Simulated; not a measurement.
# SrTiO3: response to strain

SrTiO3 is deformed so: equal xx and yy strain of +3 %. What stress and forces result, by LAPW, PAW and all-electron datasets made for the crystal?

Method: DFT PBE, scalar-relativistic.

### 1 The starting structure

Symmetry: Pm-3m, No. 221, cubic system. Conventional cell: a = 3.905 Å, b = 3.905 Å, c = 3.905 Å, α = 90.00°, β = 90.00°, γ = 90.00°. Sr (site symmetry m-3m) is surrounded by 12 O at 2.76 Å. Ti (site symmetry m-3m) is surrounded by 6 O at 1.95 Å. O (site symmetry 4/mmm) has 2 Ti at 1.95 Å and 4 Sr at 2.76 Å as nearest neighbours.

Structure file:

```
CELL_PARAMETERS angstrom
3.90500 0.00000 0.00000
0.00000 3.90500 0.00000
0.00000 0.00000 3.90500
ATOMIC_POSITIONS crystal
Sr 0.00000 0.00000 0.00000
Ti 0.50000 0.50000 0.50000
O 0.00000 0.50000 0.50000
O 0.50000 0.00000 0.50000
O 0.50000 0.50000 0.00000
```

Atoms are numbered in the order of the input: Sr1, Ti2, O3, O4, O5.

### 2 The deformed structure

Space group Pm-3m before, P4/mmm after.

### 3 LAPW, all electrons

Input file input.yaml:

```yaml
crystal:
  lattice:
    - [4.02215, 0.0, 0.0]
    - [0.0, 4.02215, 0.0]
    - [0.0, 0.0, 3.905]
  atoms:
    - { symbol: Sr, position: [0.0, 0.0, 0.0] }
    - { symbol: Ti, position: [0.5, 0.5, 0.5] }
    - { symbol: O, position: [0.0, 0.5, 0.5] }
    - { symbol: O, position: [0.5, 0.0, 0.5] }
    - { symbol: O, position: [0.5, 0.5, 0.0] }
kpoints:
  mp_grid: { grid: [7, 7, 7] }
  band_path:
    path:
      - [0.0, 0.0, 0.0]
      - [0.0, 0.5, 0.0]
      - [0.5, 0.5, 0.0]
      - [0.0, 0.0, 0.0]
      - [0.0, 0.0, 0.5]
      - [0.0, 0.5, 0.5]
      - [0.5, 0.5, 0.5]
      - [0.0, 0.0, 0.5]
      - [0.0, 0.5, 0.0]
    npoints: 5
scf:
  occupations: { method: fermi_dirac, width: 0.05 }
hamiltonian:
  xc: pbe
  pseudopotentials: { kind: all_electron, lapw: { basis_error: 0.001 } }
output:
  forces: true
  stress: true
  eigenvalues: true
```

The run is started by

```sh
dft run input.yaml --threads 2 --pin off --max-ram 6144MiB --backend cpu --events-out ev --progress --plain --runs-dir out
```

What it wrote, cut to the lines that bear on the results:

```text
LAPW: plane waves up to 10.322 Å⁻¹, error target 1.0e-3 eV per atom; small_component_spin mean_spin; O in spheres of 0.911 Å, 8 of its electrons in bands, Dirac shells []; Ti in spheres of 1.042 Å, 20 of its electrons in bands, Dirac shells []; Sr in spheres of 1.042 Å, 28 of its [...]
Pseudopotentials: kind: all_electron
Pseudopotential: Sr, LAPW, valence charge 28, Koelling and Harmon's equation, gaussian nucleus
Pseudopotential: Ti, LAPW, valence charge 20, Koelling and Harmon's equation, gaussian nucleus
Pseudopotential: O, LAPW, valence charge 8, Koelling and Harmon's equation, gaussian nucleus
Functional definition: PBE
[...]
Crystal: 5 atoms, lattice volume = 63.174 Å³
Basis set: ecut = 405.8953713790552 eV, 1205 PW (Γ), exchange–correlation at level 2
Bands: 44, of which v1, the nominal top of the filled ones, is band 36 counted from 1 (35 counted from 0)
Symmetry: 16 space group operations
Space group: P4/mmm (ITA 123), of the structure as read, at distance tolerance 4.0e-5 Å
k-points: 40 of 343
[...]
SCF iter   1: F=—  HF=-115912.095690 eV  |F-HF|=—  |Δ(HF+E_count)|=         —  Δρ=1.37e-1  dr2=1.38e1  ethr=1.92e-2  ⟨swp⟩=2.0  Hψ=10994  notcnv=0
[...]
the basis was enlarged: its passes take 2.0 MiB over the memory plan, 2 of 2 planned eigensolver slots
[...]
SCF iter  12: F=-115905.804926 eV  HF=-115905.804926 eV  |F-HF|=5.79e-8  |Δ(HF+E_count)|=   4.99e-7  Δρ=8.77e-6  dr2=8.75e-8  ethr=9.07e-10  ⟨swp⟩=3.0  Hψ=5467  notcnv=0
[...]
NSCF: frozen V_eff on 41 k-points
SCF converged after 12 iterations
Free energy (F): -115905.804926 eV
[...]
E sigma→0 (E₀):  -115905.804926 eV
Fermi energy:    10.995214 eV
[...]
--- Forces (eV/Å), atoms counted from 1 ---
  atom   1  Sr    -0.00000000     0.00000000     0.00000000
  atom   2  Ti     0.00000000     0.00000000     0.00000000
  atom   3  O      0.00000000     0.00000000     0.00000000
  atom   4  O      0.00000000     0.00000000     0.00000000
  atom   5  O      0.00000000     0.00000000     0.00000000
[...]
--- Stress (GPa, compression-positive) ---
       -7.202544       0.000000       0.000000
        0.000000      -7.202544       0.000000
        0.000000       0.000000      -1.533014
  P = ⅓ Tr σ = -5.3127 GPa (-53.127 kbar)
--- Band table (eV; the first three rows and the last of 40) ---
[...]
```

Run time: 44 s. Hardware: 2 threads of Arm Neoverse V1, shared host; peak memory 0.63 GiB.

Result: pressure -5.31 GPa; gap 1.72 eV, indirect from A to Γ.

### 4 PAW with frozen cores

Input file input.yaml:

```yaml
crystal:
  lattice:
    - [4.02215, 0.0, 0.0]
    - [0.0, 4.02215, 0.0]
    - [0.0, 0.0, 3.905]
  atoms:
    - { symbol: Sr, position: [0.0, 0.0, 0.0] }
    - { symbol: Ti, position: [0.5, 0.5, 0.5] }
    - { symbol: O, position: [0.0, 0.5, 0.5] }
    - { symbol: O, position: [0.5, 0.0, 0.5] }
    - { symbol: O, position: [0.5, 0.5, 0.0] }
kpoints:
  mp_grid: { grid: [7, 7, 7] }
scf:
  occupations: { method: fermi_dirac, width: 0.05 }
hamiltonian:
  xc: pbe
  pseudopotentials: { kind: paw }
output:
  forces: true
  stress: true
  eigenvalues: true
  efg: { contact_densities: true }
```

The run is started by

```sh
dft run input.yaml --threads 2 --pin off --max-ram 6144MiB --backend cpu --events-out ev --progress --plain --runs-dir out
```

What it wrote:

```text
Sr: output.efg is read without spin–orbit coupling, which moves field gradients at and beside such atoms by some per cent and up to a factor of two; PAW files take it under magnetization.noncollinear and magnetization.spin_orbit
Engine: dft
Pseudopotentials: kind: paw
Pseudopotential: Sr, paw, valence charge 10, recommended cutoff 420 eV (normal)
Pseudopotential: Ti, paw, valence charge 12, recommended cutoff 420 eV (normal)
Pseudopotential: O, paw, valence charge 6, recommended cutoff 420 eV (normal)
[... 1 set-up line as earlier in the session ...]
  parameter kappa = 0.804
  parameter beta = 0.06672455060314922
  exchange = pbe_x(kappa = kappa, mu = beta*pi^2/3)
  correlation = pbe_c(beta = beta)
Crystal: 5 atoms, lattice volume = 63.174 Å³
Basis set: ecut = 420 eV, 1237 PW (Γ), exchange–correlation on 54×54×54 points (8 copies of the dense FFT grid, shifted against one another)
Bands: 25, of which v1, the nominal top of the filled ones, is band 20 counted from 1 (19 counted from 0)
[... 2 set-up lines as earlier in the session ...]
k-points: 40 of 343
Non-local potential: Sr, projectors of the file, l = 0: 3, l = 1: 2, l = 2: 2
Non-local potential: Ti, projectors of the file, l = 0: 3, l = 1: 2, l = 2: 3, l = 3: 1
Non-local potential: O, projectors of the file, l = 0: 2, l = 1: 2, l = 2: 1
PAW form: soft (Blöchl's): semilocal exchange-correlation on the pseudo side does not see the compensation charge
PAW one-centre angular grid: Sr, 110 points (default); XC on 64 Gauss nodes
PAW one-centre angular grid: Ti, 590 points (default); XC on 64 Gauss nodes
PAW one-centre angular grid: O, 110 points (default); XC on 64 Gauss nodes
Initial density: superposition of atomic densities (neutral atoms: chi_scale 0, normalization atom), corrected by the library's trained network
Initial wavefunctions: pseudopotential atomic-orbital guess
Functional: x = pbe(κ = 0.804, μ = 0.2195149727645171), c = pbe(β = 0.06672455060314922)
SCF iter   1: F=—  HF=-7754.425523 eV  |F-HF|=—  |Δ(HF+E_count)|=         —  Δρ=1.86e-3  dr2=1.39e-3  ethr=1.77e-3  ⟨swp⟩=7.1  Hψ=5149  notcnv=0
preconditioner: auto → Resta (q_TF=auto, 2.528 Å⁻¹)  ε∞=5.7  [insulator: Δε(μ)=1.784 eV  Ē_g=11.836 eV  σ=0.050 eV  W_gap=1.00  n_scr=18 (ndim 8)  ℏωp=25.6 eV  f_vac=0.001  D(μ)=0.00/eV (n_scr^D=0)  ε∞_Penn≈5.7]
SCF iter   2: F=—  HF=-7754.427698 eV  |F-HF|=—  |Δ(HF+E_count)|=   2.18e-3  Δρ=8.33e-4  dr2=2.08e-4  ethr=3.47e-6  ⟨swp⟩=3.2  Hψ=2122  notcnv=0  defer=1
SCF iter   3: F=—  HF=-7754.427833 eV  |F-HF|=—  |Δ(HF+E_count)|=   1.35e-4  Δρ=1.72e-4  dr2=1.80e-5  ethr=5.19e-7  ⟨swp⟩=2.4  Hψ=1530  notcnv=0  defer=1
SCF iter   4: F=—  HF=-7754.427133 eV  |F-HF|=—  |Δ(HF+E_count)|=   7.00e-4  Δρ=5.74e-5  dr2=3.06e-6  ethr=4.50e-8  ⟨swp⟩=2.0  Hψ=1722  notcnv=0  defer=1
SCF iter   5: F=—  HF=-7754.427132 eV  |F-HF|=—  |Δ(HF+E_count)|=   3.19e-7  Δρ=2.03e-5  dr2=1.97e-7  ethr=7.66e-9  ⟨swp⟩=2.2  Hψ=1294  notcnv=0  defer=1
SCF iter   6: F=-7754.427132 eV  HF=-7754.427132 eV  |F-HF|=1.26e-8  |Δ(HF+E_count)|=   2.35e-8  Δρ=7.31e-6  dr2=3.10e-8  ethr=2.50e-10  ⟨swp⟩=8.0  Hψ=4518  notcnv=0
SCF 1 converged in 6 iterations: F = -7754.427132 eV  dr2 = 3.10e-8
SCF converged after 6 iterations
Free energy (F): -7754.427132 eV
Harris-Foulkes:  -7754.427132 eV  (|F-HF|=1.26e-8)
Internal energy: -7754.427132 eV  (E = F + TS)
E sigma→0 (E₀):  -7754.427132 eV
Fermi energy:    10.071838 eV
--- Per-component energies (eV) ---
  E_band       = -237.449828
  E_kinetic    = 1041.960897
  E_local      = -2460.054439  (includes V_loc(G=0)·N_el)
  E_nonlocal   = 347.610417
  E_hartree    = 858.205908
  E_xc         = -494.929413
  E_vxc        = -570.134701  (∫ρ·V_xc dr)
  E_paw        = -4212.892682  (= ΣΔE_a)
  E_vpaw       = -313.251732  (= ΣTr[D̂ρ^β])
  E_aug_tail   = 0.007434  (compensation charges beyond the density's cutoff)
  E_ewald      = -2834.335253
  E_smearing   = -0.000000  (= −TS)
  E_closure    = 0.000000  (closes the sum)
  Σ components = -7754.427132   (vs F -7754.427132, Δ=0.00e0)
--- Forces (eV/Å), atoms counted from 1 ---
  atom   1  Sr     0.00000000     0.00000000     0.00000000
  atom   2  Ti     0.00000000     0.00000000     0.00000000
  atom   3  O      0.00000000     0.00000000     0.00000000
  atom   4  O     -0.00000000     0.00000000     0.00000000
  atom   5  O      0.00000000    -0.00000000     0.00000000
  max |Σ_I F_I| component: 6.39e-29 eV/Å
--- Stress (GPa, compression-positive) ---
       -7.213011       0.000000       0.000000
        0.000000      -7.213011       0.000000
        0.000000       0.000000      -1.527724
  P = ⅓ Tr σ = -5.3179 GPa (-53.179 kbar)
--- PAW observables at the nuclei: V_zz in 10²¹ V/m², potentials from the cell's mean, atoms counted from 1 ---
  atom   1  Sr V_zz =    -0.264063   η = 0.0000   by run symmetry: allowed
            electrostatic potential = -5511.369524 V   contact ρ = 401061.621832 e/Å³
  atom   2  Ti V_zz =    -2.827809   η = 0.0000   by run symmetry: allowed
            electrostatic potential = -2527.898162 V   contact ρ = 56791.481990 e/Å³
  atom   3  O  V_zz =    +2.257914   η = 0.4292   by run symmetry: allowed
            electrostatic potential = -625.759742 V   contact ρ = 2157.264477 e/Å³
  atom   4  O  V_zz =    +2.257914   η = 0.4292   by run symmetry: allowed
            electrostatic potential = -625.759742 V   contact ρ = 2157.264477 e/Å³
  atom   5  O  V_zz =    +1.073482   η = 0.0000   by run symmetry: allowed
            electrostatic potential = -625.724337 V   contact ρ = 2157.387463 e/Å³
--- Band table (eV; the first three rows and the last of 40) ---
  k-point 0: bands = ["-47.4501", "-23.7174", "-23.6866", "-23.6671", "-23.6671", "-8.0395", "-7.1442", "-7.0244", "-5.7043", "-5.7043", "-5.6700", "6.3778", "6.3778", "6.5170", "8.0783", "8.0783", "8.1805", "8.8052", "8.8052", "8.8225", "10.9296", "10.9755", "10.9755", "13.0133", "13.2199"]
  k-point 1: bands = ["-47.4499", "-23.7449", "-23.6678", "-23.6665", "-23.6665", "-8.0131", "-7.1783", "-7.0170", "-5.6958", "-5.6958", "-5.5481", "6.2150", "6.3724", "6.3724", "7.8072", "7.8072", "8.0079", "8.2673", "8.6881", "8.6881", "10.9590", "11.4151", "11.4151", "13.0149", "13.7511"]
  k-point 2: bands = ["-47.4493", "-23.7852", "-23.6653", "-23.6653", "-23.6471", "-8.0452", "-7.1023", "-7.0002", "-5.6767", "-5.6767", "-5.3231", "5.5068", "6.3798", "6.3798", "7.2718", "7.2718", "7.4184", "7.6624", "8.5406", "8.5406", "11.0269", "12.2193", "12.2193", "13.0182", "14.6114"]
  k-point 39: bands = ["-47.4475", "-23.7474", "-23.7077", "-23.7066", "-23.6722", "-7.0077", "-6.8808", "-6.8372", "-5.8716", "-5.8366", "-5.7508", "4.7679", "5.2225", "5.4434", "5.5343", "5.6052", "5.8054", "9.0161", "9.0653", "9.1279", "13.1217", "13.2695", "13.2769", "16.0496", "16.1233"]
```

It took 3.2 s on 2 threads of Arm Neoverse V1, shared host; peak memory 0.41 GiB.

This run gives: pressure -5.32 GPa; gap on the k mesh 1.80 eV (an odd mesh misses the zone boundary); Vzz Sr1 -0.26 (η = 0.00), Ti2 -2.83 (η = 0.00), O3 2.26 (η = 0.43), O5 1.07 (η = 0.00) (10²¹ V/m²).

### 5 All-electron PAW on datasets made for the crystal

Changes to input.yaml since step 4:

```diff
@@ -17,3 +17,3 @@
   xc: pbe
-  pseudopotentials: { kind: paw }
+  pseudopotentials: { kind: all_electron, datasets: crystal }
 output:
```

The run is started by

```sh
dft run input.yaml --threads 2 --pin off --max-ram 6144MiB --backend cpu --events-out ev --progress --plain --runs-dir out
```

What it wrote, cut to the lines that bear on the results:

```text
[...]
Sr: output.efg is read without spin–orbit coupling, which moves field gradients at and beside such atoms by some per cent and up to a factor of two; PAW files take it under magnetization.noncollinear and magnetization.spin_orbit
[...]
[... 1 set-up line as earlier in the session ...]
Pseudopotential: Sr, paw, valence charge 10, recommended cutoff 500 eV (normal), Koelling and Harmon's equation, gaussian nucleus
Pseudopotential: Ti, paw, valence charge 12, recommended cutoff 500 eV (normal), Koelling and Harmon's equation, gaussian nucleus
Pseudopotential: O, paw, valence charge 6, recommended cutoff 500 eV (normal), Koelling and Harmon's equation, gaussian nucleus
[... 1 set-up line as earlier in the session ...]
[...]
Crystal: 5 atoms, lattice volume = 63.174 Å³
Basis set: ecut = 500 eV, 1591 PW (Γ), exchange–correlation on 60×60×60 points (8 copies of the dense FFT grid, shifted against one another)
[...]
--- Stress (GPa, compression-positive) ---
       -7.204895       0.000000       0.000000
        0.000000      -7.204895       0.000000
        0.000000       0.000000      -1.534329
  P = ⅓ Tr σ = -5.3147 GPa (-53.147 kbar)
--- PAW observables at the nuclei: V_zz in 10²¹ V/m², potentials from the cell's mean, atoms counted from 1 ---
  atom   1  Sr V_zz =    -0.263103   η = 0.0000   by run symmetry: allowed
            electrostatic potential = -5511.357375 V   contact ρ = 401131.694764 e/Å³
  atom   2  Ti V_zz =    -2.760664   η = 0.0000   by run symmetry: allowed
            electrostatic potential = -2527.654191 V   contact ρ = 56838.950912 e/Å³
  atom   3  O  V_zz =    +2.170113   η = 0.4458   by run symmetry: allowed
            electrostatic potential = -625.800706 V   contact ρ = 2157.793849 e/Å³
[...]
            electrostatic potential = -625.800706 V   contact ρ = 2157.793857 e/Å³
[...]
            electrostatic potential = -625.754744 V   contact ρ = 2157.916439 e/Å³
--- Band table (eV; the first three rows and the last of 40) ---
[... band rows left out ...]
[...]
```

Run time: 12 s. Hardware: 2 threads of Arm Neoverse V1, shared host; peak memory 0.76 GiB.

In short: pressure -5.31 GPa; gap on the k mesh 1.80 eV (an odd mesh misses the zone boundary); Vzz Sr1 -0.26 (η = 0.00), Ti2 -2.76 (η = 0.00), O3 2.17 (η = 0.45), O5 0.99 (η = 0.00) (10²¹ V/m²).

### 6 Side by side

Stress (GPa, compression positive):

```csv
method,xx,yy,zz,yz,xz,xy
LAPW,-7.20,-7.20,-1.53,0.00,0.00,0.00
PAW,-7.21,-7.21,-1.53,0.00,0.00,0.00
crystal datasets,-7.20,-7.20,-1.53,0.00,0.00,0.00
```

| method | pressure (GPa) | gap on the k mesh (eV) | Vzz Sr1 (10²¹ V/m²) | Vzz Ti2 (10²¹ V/m²) | Vzz O3 (10²¹ V/m²) | SCF cycles, all passes |
| --- | --- | --- | --- | --- | --- | --- |
| LAPW | -5.31 | 1.80 | – | – | – | 12 |
| PAW | -5.32 | 1.80 | -0.26 | -2.83 | 2.26 | 6 |
| crystal datasets | -5.31 | 1.80 | -0.26 | -2.76 | 2.17 | 11 |

### 7 What came out

```
                                 quantity                                              value
                                 pressure  LAPW -5.31, PAW -5.32, crystal datasets -5.31 GPa
largest shear or deviatoric stress (LAPW)                                           3.78 GPa
```

What this shows: The largest part of the stress beyond the pressure is 3.78 GPa in size, in the zz component; the atoms are carried along and not relaxed. No run of the undeformed cell stands beside it, so the pressure holds what the given cell had before the change. PAW: stress within 0.01 GPa of LAPW. Crystal datasets: stress within 0.01 GPa of LAPW.
